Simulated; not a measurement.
# GeH₂ (singlet): inputs that go wrong

3 inputs are run for GeH₂ (singlet) as typed; the log has to tell whether the result can be used and what must change.

Computed with an electronic-structure code, Gaussian basis. Level: the settings change from run to run.

28 further runs of the same task are left out: 2 for a mislabelled method, 10 that didn't finish, 16 set aside as unsound or not needed.

## (1) The system

The geometry is a PBE0/def2-TZVP stationary point (not a proven minimum) of the parent state, kept for this charge and spin. No spin-orbit coupling is included. 

3 atoms, charge 0, spin multiplicity 1.

Atoms are counted from 1 here; the program's logs count them from 0.

Bond lengths: Ge1–H2 1.541 Å, Ge1–H3 1.541 Å. Angles: H2–Ge1–H3 120.0°.

Coordinates:

```xyz
3
charge 0, multiplicity 1
Ge    0.00000   -0.02079    0.00000
H     0.00000    0.74903   -1.33440
H     0.00000    0.74903    1.33440
```

## (2) Attempt 1

File in.yaml:

```yaml
crystal:
  periodic: [false, false, false]
  atoms:
    - {symbol: Ge, position_ang: [0.000000, -0.020787, 0.000000]}
    - {symbol: H, position_ang: [0.000000, 0.749032, -1.334401]}
    - {symbol: H, position_ang: [0.000000, 0.749032, 1.334401]}
basis:
  gaussian: {orbitals: cc-pVDZ}
magnetization: {spin_polarized: false}
correlation: {method: CCSDT(Q), electrons: valence}
```

Started as:

```sh
$ dft run in.yaml --threads 1 --pin off --events-out ev --progress --plain --max-ram 2393MiB
```

Log:

```text
Error: YAML parse error: error: line 10 column 23: unknown variant `CCSDT(Q)`, expected one of mp2, rpa, ccsd, ccsd_t, bccd, bccd_t, ccsdt, ccsdt_q, ccsdt_q_b, ccsdtq, fci, sc_nevpt2, fic_nevpt4_sd, fic_mrcisd_q, fic_mrcisd_q_relaxed
  --> <input>:10:23
   |
 8 |   gaussian: {orbitals: cc-pVDZ}
 9 | magnetization: {spin_polarized: false}
10 | correlation: {method: CCSDT(Q), electrons: valence}
   |                       ^ unknown variant `CCSDT(Q)`, expected one of mp2, rpa, ccsd, ccsd_t, bccd, bccd_t, ccsdt, ccsdt_q, ccsdt_q_b, ccsdtq, fci, sc_nevpt2, fic_nevpt4_sd, fic_mrcisd_q, fic_mrcisd_q_relaxed
```

Run time: 0.03 s. Hardware: 1 thread of Intel Xeon Platinum 8375C at 2.90GHz, shared host.

**Diagnosis.** The run was refused. The method's name isn't one that the program knows. Fix: name one from the list in the message.

## (3) Attempt 2

File in.yaml:

```yaml
crystal:
  periodic: [false, false, false]
  atoms:
    - {symbol: Ge, position_ang: [0.000000, -0.020787, 0.000000]}
    - {symbol: H, position_ang: [0.000000, 0.749032, -1.334401]}
    - {symbol: H, position_ang: [0.000000, 0.749032, 1.334401]}
basis:
  gaussian: {orbitals: x2c-TZVPPall}
correlation: {active_space: {window: {electrons: 6, orbitals: 2}}}
```

The command is unchanged.

Log:

```text
Functional definition: HF
  name "HF"
  cite "Fock, Z. Phys. 61, 126 (1930) doi:10.1007/BF01340294"
  parent pbe
  exchange = exact_x
  correlation = 0
472 factors; integrals over basis functions are off by at most 4.5e-4 eV
mean field evaluation 1: about -57094.4094 eV, gradient 8.0e0 eV
mean field evaluation 2: about -57094.4349 eV, gradient 8.1e0 eV
mean field evaluation 4: about -57094.7529 eV, gradient 1.8e0 eV
mean field evaluation 8: about -57094.7589 eV, gradient 6.4e-4 eV
mean field -57094.75886555 eV, -2098.1936880915 hartree, gradient 1.9e-6 eV, S^2 0.000000; 0 other end points of the search recorded, 0 dependent functions left out
reference -57094.75886555 eV, -2098.1936880915 hartree; 17, 17 occupied and 59, 59 virtual orbitals, 472 factors
Error: 6 electrons in 2 orbitals form no window around the highest filled level of the reference
```

Run time: 0.48 s. Hardware: 1 thread of Intel Xeon Platinum 8375C at 2.90GHz, shared host.

What is wrong: The run stopped with an error. The active window can't be built from these electrons and orbitals. Fix: choose counts that fit the spin, the electrons and the basis.

## (4) Attempt 3

File in.yaml:

```yaml
crystal:
  periodic: [false, false, false]
  atoms:
    - {symbol: Ge, position_ang: [0.000000, -0.020787, 0.000000]}
    - {symbol: H, position_ang: [0.000000, 0.749032, -1.334401]}
    - {symbol: H, position_ang: [0.000000, 0.749032, 1.334401]}
basis:
  gaussian: {orbitals: 6-31G, point_charges: [{charge: 1.00, position_ang: [4.033, -0.276, -0.630]}]}
correlation: {active_space: {ras: {orbitals: [17, 0, 16], electrons: 35, max_holes: 2, max_particles: 2}, fixed_orbitals: true}}
```

The command is unchanged.

Log:

```text
Functional definition: HF
  name "HF"
  cite "Fock, Z. Phys. 61, 126 (1930) doi:10.1007/BF01340294"
  parent pbe
  exchange = exact_x
  correlation = 0
314 factors; integrals over basis functions are off by at most 5.9e-4 eV
mean field evaluation 1: about -56493.4064 eV, gradient 6.3e0 eV
mean field evaluation 2: about -56493.4215 eV, gradient 6.3e0 eV
mean field evaluation 4: about -56493.6237 eV, gradient 1.0e0 eV
mean field evaluation 8: about -56493.6283 eV, gradient 2.7e-3 eV
mean field -56493.62832377 eV, -2076.1025481419 hartree, gradient 6.3e-6 eV, S^2 0.000000; 0 other end points of the search recorded, 0 dependent functions left out
reference -56493.62832377 eV, -2076.1025481419 hartree; 17, 17 occupied and 16, 16 virtual orbitals, 314 factors
Error: 35 electrons in 33 orbitals form no window around the highest filled level of the reference
```

Run time: 0.24 s. Hardware: 1 thread of Intel Xeon Platinum 8375C at 2.90GHz, shared host.

What is wrong: The run stopped with an error. The electron count of the restricted space is wrong. Cure: count the correlated electrons again.

## (5) How the runs ended

```tsv
attempt	level	ended	cause	time
1	'CCSDT(Q)'/cc-pVDZ	refused	the method's name isn't one that the program knows	0.03 s
2	CASSCF(6,2)/x2c-TZVPPall	stopped by an error	the active window can't be built from these electrons and orbitals	0.48 s
3	CISD/6-31G	stopped by an error	the electron count of the restricted space is wrong	0.24 s
```

1 refused, 2 stopped by an error.
